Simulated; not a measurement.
# SnO2: Nb on a Sn site, part 2 of 4

What does Nb on a Sn site do to the electrons of SnO2 (P4_2/mnm host)? The defect is relaxed in a supercell and its densities are compared with the perfect crystal's.

DFT PBE, scalar-relativistic, plane waves, PAW. The steps go on from the part before.

### Step 3. Relaxing the defect cell

Atoms within 3.2 Å of the site are nudged at random by about 0.03 Å, and the nearest get small starting moments, so that symmetry and spin can break.

input.yaml, as its differences from that of step 2:

```diff
@@ -6,7 +6,7 @@
   atoms:
-    - { symbol: Sn, position: [0.0, 0.0, 0.0] }
-    - { symbol: Sn, position: [0.25, 0.25, 0.75] }
+    - { symbol: Nb, position: [0.0007206624, -0.0025116802, -0.0018074277], spin: 0.5 }
+    - { symbol: Sn, position: [0.2513363687, 0.2457478947, 0.7547507374] }
     - { symbol: Sn, position: [0.5, 0.5, 0.0] }
     - { symbol: Sn, position: [0.5, 0.5, 0.5] }
-    - { symbol: Sn, position: [0.75, 0.75, 0.25] }
+    - { symbol: Sn, position: [0.7474164682, 0.750315942, 0.2483583482] }
     - { symbol: Sn, position: [0.75, 0.75, 0.75] }
@@ -22,3 +22,3 @@
     - { symbol: Sn, position: [0.0, 0.5, 0.0] }
-    - { symbol: O, position: [0.769675, 0.076775, 0.923225] }
+    - { symbol: O, position: [0.7710462943, 0.0752935211, 0.9261725959], spin: 0.5 }
     - { symbol: O, position: [0.019675, 0.326775, 0.673225] }
@@ -32,3 +32,3 @@
     - { symbol: O, position: [0.923225, 0.730325, 0.576775] }
-    - { symbol: O, position: [0.173225, 0.980325, 0.826775] }
+    - { symbol: O, position: [0.1688354444, 0.9760958816, 0.8310650321], spin: 0.5 }
     - { symbol: O, position: [0.173225, 0.980325, 0.326775] }
@@ -37,3 +37,3 @@
     - { symbol: O, position: [0.673225, 0.480325, 0.326775] }
-    - { symbol: O, position: [0.923225, 0.730325, 0.076775] }
+    - { symbol: O, position: [0.931893209, 0.7258469214, 0.0791665487], spin: 0.5 }
     - { symbol: O, position: [0.480325, 0.173225, 0.826775] }
@@ -42,3 +42,3 @@
     - { symbol: O, position: [0.980325, 0.673225, 0.326775] }
-    - { symbol: O, position: [0.230325, 0.923225, 0.076775] }
+    - { symbol: O, position: [0.2286534236, 0.9182078152, 0.0737170407], spin: 0.5 }
     - { symbol: O, position: [0.230325, 0.923225, 0.576775] }
@@ -52,4 +52,6 @@
     - { symbol: O, position: [0.576775, 0.769675, 0.423225] }
-    - { symbol: O, position: [0.826775, 0.019675, 0.173225] }
-    - { symbol: O, position: [0.076775, 0.269675, 0.923225] }
+    - { symbol: O, position: [0.825946397, 0.0305393247, 0.1741756619], spin: 0.5 }
+    - { symbol: O, position: [0.0794354891, 0.2735362972, 0.9246924624], spin: 0.5 }
+magnetization:
+  spin_polarized: true
 basis:
@@ -67,5 +69,10 @@
   stress: false
-  eigenvalues: true
+  eigenvalues: false
   bader: false
-  write_density: true
+  write_density: false
   volumetric_format: npy
+  populations: true
+relax:
+  adjacent_minimum: "off"
+  max_steps: 30
+  f_tol: 0.05
```

Run with:

```console
dft run input.yaml --threads 4 --pin off --max-ram 10240MiB --backend cpu --events-out ev --progress --plain --runs-dir out
```

What it wrote:

```text
settings of this run that can trade accuracy for cost: output.eigenvalues: false. Do not mix this run's numbers with those of runs without the same settings; the input reference describes each key
Warning: RAYON_NUM_THREADS=4 ignored (pool sized by the plan → 4); use --threads N
Engine: dft, aarch64-unknown-linux-gnu
Pseudopotentials: kind: paw
Pseudopotential: Nb, paw, valence charge 13, recommended cutoff 420 eV (normal), Nb.paw
Pseudopotential: Sn, paw, valence charge 14, recommended cutoff 420 eV (normal), Sn.paw
Pseudopotential: O, paw, valence charge 6, recommended cutoff 420 eV (normal), O.paw
Functional definition: PBE
  parameter kappa = 0.804
  parameter beta = 0.06672455060314922
  exchange = pbe_x(kappa = kappa, mu = beta*pi^2/3)
  correlation = pbe_c(beta = beta)
Crystal: 48 atoms, lattice volume = 572.261 Å³
Basis set: ecut = 420 eV, 11203 PW (Γ), exchange–correlation on 100×100×160 points (8 copies of the dense FFT grid, shifted against one another)
Bands: 258, of which v1, the nominal top of the filled ones, is band 208 counted from 1 (207 counted from 0)
Symmetry: 1 space group operations
Space group: P1 (ITA 1), of the structure as read, at distance tolerance 8.3e-5 Å
Magnetic group: BNS 1.1 (UNI 1), of the structure as read, at distance tolerance 8.3e-5 Å
k-points: 4
Non-local potential: Nb, projectors of the file, l = 0: 3, l = 1: 2, l = 2: 2, l = 3: 1
Non-local potential: Sn, projectors of the file, l = 0: 2, l = 1: 2, l = 2: 2, l = 3: 2
Non-local potential: O, projectors of the file, l = 0: 2, l = 1: 2, l = 2: 1
PAW form: soft (Blöchl's): semilocal exchange-correlation on the pseudo side does not see the compensation charge
PAW one-centre angular grid: Nb, 590 points (default); XC on 64 Gauss nodes
PAW one-centre angular grid: Sn, 590 points (default); XC on 64 Gauss nodes
PAW one-centre angular grid: O, 110 points (default); XC on 64 Gauss nodes
Initial density: superposition of atomic densities (chi_scale 0.1, normalization cell, long waves kept (reshape's long-wave potential 0.16 eV rms))
Starting moments: Σ|m| = 3.5 μB on 7 of 48 sites
Initial wavefunctions: pseudopotential atomic-orbital guess
Functional: x = pbe(κ = 0.804, μ = 0.2195149727645171), c = pbe(β = 0.06672455060314922)
SCF iter   1: F=—  HF=-113067.049094 eV  |F-HF|=—  |Δ(HF+E_count)|=         —  Δρ=4.54e-2 (↑4.54e-2 ↓4.46e-2)  dr2=3.21e1  dr2_m=9.03e-1  M=0.500 μB ∫|m|=0.978 μB  β_m=0.30  ethr=3.10e-3  ⟨swp⟩=5.0  Hψ=7895  notcnv=0  defer=119
Mixer restart at iter 1: flushing history
preconditioner: auto → Kerker (q_TF=auto, 2.586 Å⁻¹)  [metal: Δε(μ)=0.030 eV  Ē_g=19.713 eV  σ=0.050 eV  W_gap=0.32  n_scr=166 (ndim 8)  ℏωp=31.3 eV  f_vac=0.000  D(μ)=7.56/eV (n_scr^D=34)]
spin=Collinear: Kerker preconditioning applied to the charge; magnetization (m = ρ↑ − ρ↓) channel mixes plain (no charge-response kernel on spin).
SCF iter   2: F=—  HF=-113066.471076 eV  |F-HF|=—  |Δ(HF+E_count)|=   5.78e-1  Δρ=3.13e-2 (↑2.97e-2 ↓3.13e-2)  dr2=1.35e1  dr2_m=5.20e-1  M=0.500 μB ∫|m|=0.824 μB  β_m=0.55  ethr=3.10e-3  ⟨swp⟩=2.0  Hψ=2430  notcnv=0  defer=348
SCF iter   3: F=—  HF=-113072.548993 eV  |F-HF|=—  |Δ(HF+E_count)|=    6.08e0  Δρ=1.12e-2 (↑9.24e-3 ↓1.12e-2)  dr2=1.78e0  dr2_m=4.63e-2  M=0.500 μB ∫|m|=0.611 μB  β_m=0.76  ethr=3.10e-3  ⟨swp⟩=2.6  Hψ=3390  notcnv=0  defer=348
SCF iter   4: F=—  HF=-113073.204604 eV  |F-HF|=—  |Δ(HF+E_count)|=   6.56e-1  Δρ=2.98e-3 (↑2.98e-3 ↓2.82e-3)  dr2=1.87e-1  dr2_m=5.57e-4  M=0.500 μB ∫|m|=0.560 μB  β_m=0.88  ethr=4.29e-4  ⟨swp⟩=3.0  Hψ=4102  notcnv=0  defer=352
SCF iter   5: F=—  HF=-113073.296004 eV  |F-HF|=—  |Δ(HF+E_count)|=         —  Δρ=1.56e-3 (↑1.56e-3 ↓1.52e-3)  dr2=6.89e-2  dr2_m=8.81e-5  M=0.500 μB ∫|m|=0.585 μB  β_m=0.88  ethr=4.50e-5  ⟨swp⟩=2.0  Hψ=3776  notcnv=0  defer=352
SCF iter   6: F=—  HF=-113073.302561 eV  |F-HF|=—  |Δ(HF+E_count)|=   6.56e-3  Δρ=1.01e-3 (↑1.01e-3 ↓1.01e-3)  dr2=3.36e-2  dr2_m=2.28e-6  M=0.500 μB ∫|m|=0.590 μB  β_m=0.81  ethr=1.66e-5  ⟨swp⟩=2.0  Hψ=3178  notcnv=0  defer=352
SCF iter   7: F=—  HF=-113073.298564 eV  |F-HF|=—  |Δ(HF+E_count)|=   4.00e-3  Δρ=3.17e-4 (↑3.08e-4 ↓3.17e-4)  dr2=1.21e-2  dr2_m=2.27e-6  M=0.500 μB ∫|m|=0.590 μB  β_m=0.90  ethr=8.08e-6  ⟨swp⟩=2.0  Hψ=2581  notcnv=0  defer=352
SCF iter   8: F=—  HF=-113073.297975 eV  |F-HF|=—  |Δ(HF+E_count)|=   5.90e-4  Δρ=2.79e-4 (↑2.72e-4 ↓2.79e-4)  dr2=5.10e-3  dr2_m=6.88e-7  M=0.500 μB ∫|m|=0.589 μB  β_m=0.79  ethr=2.91e-6  ⟨swp⟩=2.4  Hψ=2892  notcnv=0  defer=352
SCF iter   9: F=—  HF=-113073.297313 eV  |F-HF|=—  |Δ(HF+E_count)|=   6.62e-4  Δρ=1.04e-4 (↑1.04e-4 ↓1.02e-4)  dr2=1.82e-3  dr2_m=2.09e-7  M=0.500 μB ∫|m|=0.590 μB  β_m=0.89  ethr=1.23e-6  ⟨swp⟩=2.1  Hψ=2970  notcnv=0  defer=352
SCF iter  10: F=—  HF=-113073.297040 eV  |F-HF|=—  |Δ(HF+E_count)|=   2.72e-4  Δρ=9.96e-5 (↑9.96e-5 ↓9.77e-5)  dr2=9.08e-4  dr2_m=1.24e-7  M=0.500 μB ∫|m|=0.589 μB  β_m=0.84  ethr=4.39e-7  ⟨swp⟩=2.4  Hψ=3382  notcnv=0  defer=352
SCF iter  11: F=—  HF=-113073.296917 eV  |F-HF|=—  |Δ(HF+E_count)|=   1.24e-4  Δρ=4.62e-5 (↑4.62e-5 ↓4.23e-5)  dr2=2.87e-4  dr2_m=2.98e-7  M=0.500 μB ∫|m|=0.589 μB  β_m=0.92  ethr=2.19e-7  ⟨swp⟩=2.0  Hψ=2190  notcnv=0  defer=352
SCF iter  12: F=—  HF=-113073.296887 eV  |F-HF|=—  |Δ(HF+E_count)|=   2.98e-5  Δρ=4.11e-5 (↑4.07e-5 ↓4.11e-5)  dr2=1.08e-4  dr2_m=2.26e-8  M=0.500 μB ∫|m|=0.589 μB  β_m=0.91  ethr=6.92e-8  ⟨swp⟩=2.2  Hψ=3451  notcnv=0  defer=352
SCF iter  13: F=-113073.296844 eV  HF=-113073.296870 eV  |F-HF|=2.65e-5  |Δ(HF+E_count)|=   1.68e-5  Δρ=2.68e-5 (↑2.68e-5 ↓2.57e-5)  dr2=3.41e-5  dr2_m=1.52e-8  M=0.500 μB ∫|m|=0.589 μB  ethr=1.51e-8  ⟨swp⟩=2.4  Hψ=5461  notcnv=0
SCF 1 converged in 13 iterations: F = -113073.296844 eV  dr2 = 3.41e-5
relax step   1: F+E_penalty+E_count = -113073.29684391 eV  Δ(F+E_penalty+E_count) = +0.000e0 eV  max|allowed force component| = 1.865e0 eV/Å  Δτ_max = 0.0000 Å  (13 SCF iters, dr2 threshold 6.25e-5 eV, accepted)
[... 13 lines left out ...]
relax step   2: F+E_penalty+E_count = -113073.71686078 eV  Δ(F+E_penalty+E_count) = -4.200e-1 eV  max|allowed force component| = 3.147e-1 eV/Å  Δτ_max = 0.1021 Å  (6 SCF iters, dr2 threshold 1.00e-4 eV, accepted)
[... 11 lines left out ...]
relax step   3: F+E_penalty+E_count = -113073.74813997 eV  Δ(F+E_penalty+E_count) = -3.128e-2 eV  max|allowed force component| = 1.669e-1 eV/Å  Δτ_max = 0.0242 Å  (8 SCF iters, dr2 threshold 6.19e-6 eV, accepted)
[... 15 lines left out ...]
relax step   4: F+E_penalty+E_count = -113073.75928643 eV  Δ(F+E_penalty+E_count) = -1.115e-2 eV  max|allowed force component| = 3.988e-2 eV/Å  Δτ_max = 0.0253 Å  (12 SCF iters, accepted)
SCF converged after 12 iterations
Magnetization: 0.5000 μB (207.7500 up, 207.2500 down)
Absolute magnetization: 0.5843 μB (∫|ρ↑−ρ↓|, with the PAW one-centre terms)
Spin contamination: 0.0017 ħ² per cell (⟨S²⟩ above its minimum at these occupations)
Per-site moments (μB) at R_I (Å): [(0.21235625902855537, 0.825817894023999), (0.006529498298257194, 0.8415847652965713), (0.00019126534745393892, 0.8439962695504465), (0.00024592413945379607, 0.8439619052199012), (0.006573002007869236, 0.8414657227256666), (0.00010757228610598247, 0.8433327845811833), (0.00011530069665714817, 0.8437213199284205), (0.00010747029206847735, 0.8433235405979789), (0.00021490157523812206, 0.8414288826513144), (0.0002107558434213913, 0.8434473186584518), (0.0018420867579213292, 0.8426264713149001), (0.00021422372912375382, 0.8415399525790045), (8.490848844098954e-5, 0.8412087478996091), (5.89435132766603e-5, 0.8425464018454926), (0.0018249738436295717, 0.8426055596354484), (0.004686781400116208, 0.8476172003427884), (-0.004475196183654291, 0.825817894023999), (0.0037868190510443873, 0.8415847652965713), (0.0019656813466054704, 0.8445473462676519), (0.00041816965289820444, 0.84398090416889), (0.0031540251667069694, 0.8453783726724772), (0.0009470899741713423, 0.8433327845811833), (0.0008463386051822692, 0.8437213199284205), (0.0019802585736407178, 0.8447437976670091), (0.0002631624946790004, 0.8430260863217006), (0.0006786477240409011, 0.8434710007432186), (-0.0038671417854796446, 0.8290456783193755), (0.00010520412827411474, 0.8415399525790045), (6.884034719294605e-5, 0.8413467393928596), (0.0018204633326589217, 0.8425464018454926), (0.0023449907666136314, 0.8426055596354484), (-0.00399630995408833, 0.8289984912878934), (0.0031248864993119077, 0.8455082012414563), (0.00041266781639604606, 0.8439619052199012), (0.0019744139291841202, 0.8451169425226267), (0.003829510784610138, 0.8414657227256666), (-0.004462350046939284, 0.8262824046361293), (0.0008619626038067515, 0.8437488239845539), (0.0009311049362765871, 0.8433235405979789), (0.001967669017405637, 0.8439962695504465), (0.00010674505696634056, 0.8414288826513144), (0.0006772599890753486, 0.8434473186584518), (0.0023327574372831754, 0.8426264713149001), (0.0002637901207859562, 0.8429657038637958), (6.985336825068579e-5, 0.8412087478996091), (0.0018485472870454686, 0.8430419634641173), (-0.0038645574915316164, 0.8290057152842903), (-0.003953517648179389, 0.8293912444922172)]
Free energy (F): -113073.759286 eV
Harris-Foulkes:  -113073.759286 eV  (|F-HF|=2.22e-8)
Internal energy: -113073.750012 eV  (E = F + TS)
E sigma→0 (E₀):  -113073.754649 eV
Entropy (-TS):   -0.009275 eV (-0.193 meV/atom)
Fermi energy:    12.018817 eV
--- Per-component energies (eV) ---
  E_band       = -994.442480
  E_kinetic    = 8885.885954
  E_local      = -22966.166047  (includes V_loc(G=0)·N_el)
  E_nonlocal   = 1220.617111
  E_hartree    = 11678.625547
  E_xc         = -8239.181177
  E_vxc        = -4636.093776  (∫ρ·V_xc dr)
  E_paw        = -70359.222580  (= ΣΔE_a)
  E_vpaw       = -6856.015041  (= ΣTr[D̂ρ^β])
  E_aug_tail   = 0.079880  (compensation charges beyond the density's cutoff)
  E_ewald      = -33294.388700
  E_smearing   = -0.009275  (= −TS)
  E_closure    = 0.000000  (closes the sum)
  Σ components = -113073.759286   (vs F -113073.759286, Δ=0.00e0)
--- Forces (eV/Å), atoms counted from 1 ---
  atom   1  Nb    -0.00401871    -0.01644838    -0.00149663
  atom   2  Sn     0.02009530     0.00161210    -0.00937279
  atom   3  Sn     0.01441164     0.00604044    -0.00772823
  atom   4  Sn     0.01041379    -0.00753061    -0.01708328
  atom   5  Sn     0.01350304    -0.03698841     0.03988025
  atom   6  Sn    -0.01080036    -0.01469081    -0.00142161
  atom   7  Sn     0.00062539    -0.00972823     0.00156220
  atom   8  Sn     0.01713800     0.00319907     0.00771411
  atom   9  Sn    -0.02158162    -0.01018840    -0.02306316
  atom  10  Sn    -0.00824262    -0.00572659    -0.00123495
  atom  11  Sn    -0.00794651     0.01903586    -0.01107153
  atom  12  Sn     0.03483385     0.03032146     0.00902486
  atom  13  Sn     0.00188961     0.01263713     0.00172783
  atom  14  Sn     0.00389546     0.00592249    -0.00766426
  atom  15  Sn     0.00048703    -0.00445679     0.02970304
  atom  16  Sn    -0.01198047    -0.00206478    -0.00717282
  atom  17  O      0.01923660     0.02729052     0.00021478
  atom  18  O     -0.00303517     0.00874491     0.00171861
  atom  19  O     -0.00474526     0.00036832     0.00348907
  atom  20  O     -0.01890183    -0.00702772     0.00654441
  atom  21  O     -0.01580682    -0.01093031    -0.00426347
  atom  22  O      0.00233267    -0.00766415     0.00777355
  atom  23  O      0.00177745    -0.00129293    -0.00307338
  atom  24  O     -0.00681163     0.00798906    -0.00747419
  atom  25  O      0.00390038     0.00712748     0.00488476
  atom  26  O      0.00907614     0.00407677     0.00315833
  atom  27  O     -0.00953559    -0.00470245     0.00138173
  atom  28  O      0.00350628    -0.00423629    -0.00268112
  atom  29  O      0.00380149    -0.00538451    -0.00244373
  atom  30  O     -0.00132067     0.00138265     0.00123367
  atom  31  O     -0.01583349     0.02425061    -0.00309081
  atom  32  O     -0.01592790     0.02117228     0.00843076
  atom  33  O     -0.00021764     0.00629933     0.00183269
  atom  34  O      0.01200117     0.00914986    -0.00109058
  atom  35  O      0.01691172    -0.00545343     0.00778106
  atom  36  O      0.00445640    -0.00621037    -0.01198380
  atom  37  O     -0.01655693    -0.02083997     0.01535798
  atom  38  O      0.00116265    -0.00355927     0.00336640
  atom  39  O     -0.00411622    -0.00677911    -0.00742234
  atom  40  O      0.00720798    -0.00531099    -0.00584328
  atom  41  O     -0.00778369     0.00266095     0.00002304
  atom  42  O     -0.00588245     0.00033875    -0.00359464
  atom  43  O     -0.00510230    -0.01043283     0.00809148
  atom  44  O     -0.00579721    -0.00526110     0.00131632
  atom  45  O     -0.00314829    -0.00394165     0.00340189
  atom  46  O     -0.01606115     0.01470334     0.00199084
  atom  47  O      0.00872544     0.00305165    -0.02033613
  atom  48  O      0.00978343    -0.00053062    -0.01099336
  max |Σ_I F_I| component: 1.84e-5 eV/Å
--- Relaxed structure (4 steps of the walk, 4 accepted, 0 SCFs on fresh bases) ---
  F+E_penalty+E_count = -113073.75928643 eV   max|allowed force component| = 3.988e-2 eV/Å
  atoms:
    - { symbol: Nb, position: [0.00011182114824544173, -0.0003167102912362608, 0.00016772085079835532] }
    - { symbol: Sn, position: [0.2506152798819134, 0.25008858812556406, 0.7494817673080671] }
    - { symbol: Sn, position: [0.5002161088350078, 0.4999124052645567, 0.0002662286122124269] }
    - { symbol: Sn, position: [0.500129157754448, 0.49980865502436217, 0.5001597649201275] }
    - { symbol: Sn, position: [0.7494883108657691, 0.7498903216056456, 0.2511200952101976] }
    - { symbol: Sn, position: [0.7496577505443524, 0.7490028209412799, 0.7500140326809144] }
    - { symbol: Sn, position: [5.8765528128501554e-5, -8.952324355565588e-5, 0.5002297616744209] }
    - { symbol: Sn, position: [0.250400214444805, 0.2508289232362191, 0.2504720732110959] }
    - { symbol: Sn, position: [0.749411723834817, 0.24989790417513794, 0.7495076127264764] }
    - { symbol: Sn, position: [-4.633156507366509e-5, 0.49996405139987027, 0.5001488767648831] }
    - { symbol: Sn, position: [0.24957650844151633, 0.7491735367925633, 0.7501128293188989] }
    - { symbol: Sn, position: [0.2511972950863224, 0.7497794270505856, 0.2509556275275073] }
    - { symbol: Sn, position: [0.5000398980444238, -8.796002107532008e-5, 0.0002019916691235052] }
    - { symbol: Sn, position: [0.5000834030856001, -0.00011172968088740687, 0.50022795001272] }
    - { symbol: Sn, position: [0.750649718674898, 0.250366155637737, 0.2503185576356981] }
    - { symbol: Sn, position: [0.0001750914798228781, 0.4997853701180251, 0.00018401585063658465] }
    - { symbol: O, position: [0.7756187895487456, 0.07593163467039005, 0.9258881300997936] }
    - { symbol: O, position: [0.02031112869419338, 0.3266360466438363, 0.6753227046209802] }
    - { symbol: O, position: [0.27088295731508044, 0.5760088044354377, 0.9240442165449494] }
    - { symbol: O, position: [0.2703552821284565, 0.5774216812111455, 0.42459038188643977] }
    - { symbol: O, position: [0.5211746759713834, 0.8289315387230141, 0.17350162910511074] }
    - { symbol: O, position: [0.5190832582383889, 0.8288914526462468, 0.6755213171886517] }
    - { symbol: O, position: [0.7712768715491225, 0.07680004762573704, 0.4237557839521374] }
    - { symbol: O, position: [0.020797403266540632, 0.3297227857605134, 0.17446263313675026] }
    - { symbol: O, position: [0.6730153846859208, 0.47755733198220435, 0.8268474314074237] }
    - { symbol: O, position: [0.9219608814520723, 0.7293384715597133, 0.5759324495323589] }
    - { symbol: O, position: [0.16766049079732337, 0.977830521628321, 0.8304041412022891] }
    - { symbol: O, position: [0.171988049549567, 0.9801795512203666, 0.3249749286057998] }
    - { symbol: O, position: [0.4224975418533731, 0.22876052085334692, 0.07574437157018697] }
    - { symbol: O, position: [0.4228806475971129, 0.22906231678830624, 0.5758812864706927] }
    - { symbol: O, position: [0.6717571115094756, 0.47978427682230834, 0.3257334525946321] }
    - { symbol: O, position: [0.9246012541290825, 0.7354355372296567, 0.07339492512018514] }
    - { symbol: O, position: [0.4792600262377951, 0.17069398728674168, 0.8267474725415125] }
    - { symbol: O, position: [0.7297920911696932, 0.4220406829797535, 0.5758331465593637] }
    - { symbol: O, position: [0.9793607434120614, 0.6700833778500953, 0.8260583929381407] }
    - { symbol: O, position: [0.9800269423038752, 0.6733686951452043, 0.324995881889481] }
    - { symbol: O, position: [0.22457135074639803, 0.9234802049446408, 0.074650255256031] }
    - { symbol: O, position: [0.22887249432887327, 0.9228864428953562, 0.5766815552325448] }
    - { symbol: O, position: [0.48101441620474406, 0.17088823165959113, 0.3249199043038557] }
    - { symbol: O, position: [0.7294486887870609, 0.42378274331438637, 0.076389420500583] }
    - { symbol: O, position: [0.8281878988038076, 0.019575602396417563, 0.6754435568616824] }
    - { symbol: O, position: [0.07822373841135663, 0.27040357702575174, 0.42456373404537834] }
    - { symbol: O, position: [0.32841133425005453, 0.5198895402332069, 0.6745541417578964] }
    - { symbol: O, position: [0.32729420901763917, 0.5220909853596549, 0.17366651967110572] }
    - { symbol: O, position: [0.5775003077438119, 0.7711240457648554, 0.9246484534787016] }
    - { symbol: O, position: [0.5772130088823918, 0.7705157067826592, 0.4245937538528955] }
    - { symbol: O, position: [0.8325646733527875, 0.022080803250792952, 0.16981287885000665] }
    - { symbol: O, position: [0.07591538867681219, 0.26398253487555357, 0.9271632428486598] }
--- Löwdin populations: 48 sites ---
  site symbol       q [e]    m [muB]
     0     Nb     11.4674     0.4125
     1     Sn     12.2756     0.0245
     2     Sn     12.2652     0.0008
     3     Sn     12.2635     0.0008
     4     Sn     12.2760     0.0247
     5     Sn     12.2653     0.0004
     6     Sn     12.2661     0.0003
     7     Sn     12.2651     0.0004
     8     Sn     12.2657     0.0009
     9     Sn     12.2649     0.0004
    10     Sn     12.2696     0.0061
    11     Sn     12.2655     0.0009
    12     Sn     12.2655     0.0007
    13     Sn     12.2646     0.0005
    14     Sn     12.2694     0.0060
    15     Sn     12.2772     0.0143
    16      O      6.7347    -0.0057
    17      O      6.8084     0.0037
    18      O      6.8097     0.0020
    19      O      6.8098     0.0004
    20      O      6.8057     0.0031
    21      O      6.8097     0.0010
    22      O      6.8084     0.0009
    23      O      6.8086     0.0020
    24      O      6.8090     0.0003
    25      O      6.8088     0.0007
    26      O      6.7304    -0.0062
    27      O      6.8097     0.0001
    28      O      6.8102     0.0001
    29      O      6.8092     0.0017
    30      O      6.8108     0.0022
    31      O      6.7315    -0.0063
    32      O      6.8057     0.0031
    33      O      6.8098     0.0004
    34      O      6.8086     0.0020
    35      O      6.8084     0.0037
    36      O      6.7351    -0.0057
    37      O      6.8084     0.0009
    38      O      6.8097     0.0009
    39      O      6.8098     0.0020
    40      O      6.8096     0.0001
    41      O      6.8088     0.0007
    42      O      6.8108     0.0022
    43      O      6.8089     0.0003
    44      O      6.8101     0.0001
    45      O      6.8092     0.0017
    46      O      6.7304    -0.0062
    47      O      6.7322    -0.0062
  spilling = 0.005020 (of n_electrons = 415.000000)
settings of this run that can trade accuracy for cost: output.eigenvalues: false. Do not mix this run's numbers with those of runs without the same settings; the input reference describes each key
```

Run time: 2 min. Hardware: 4 threads of Arm Neoverse V2, shared host; peak memory 3.1 GiB.

```csv
step,energy from step 1 (eV),largest force component (eV/Å)
1,0.000,1.865
2,-0.420,0.315
3,-0.451,0.167
4,-0.462,0.040
```

(Continued in part 3 of 4.)
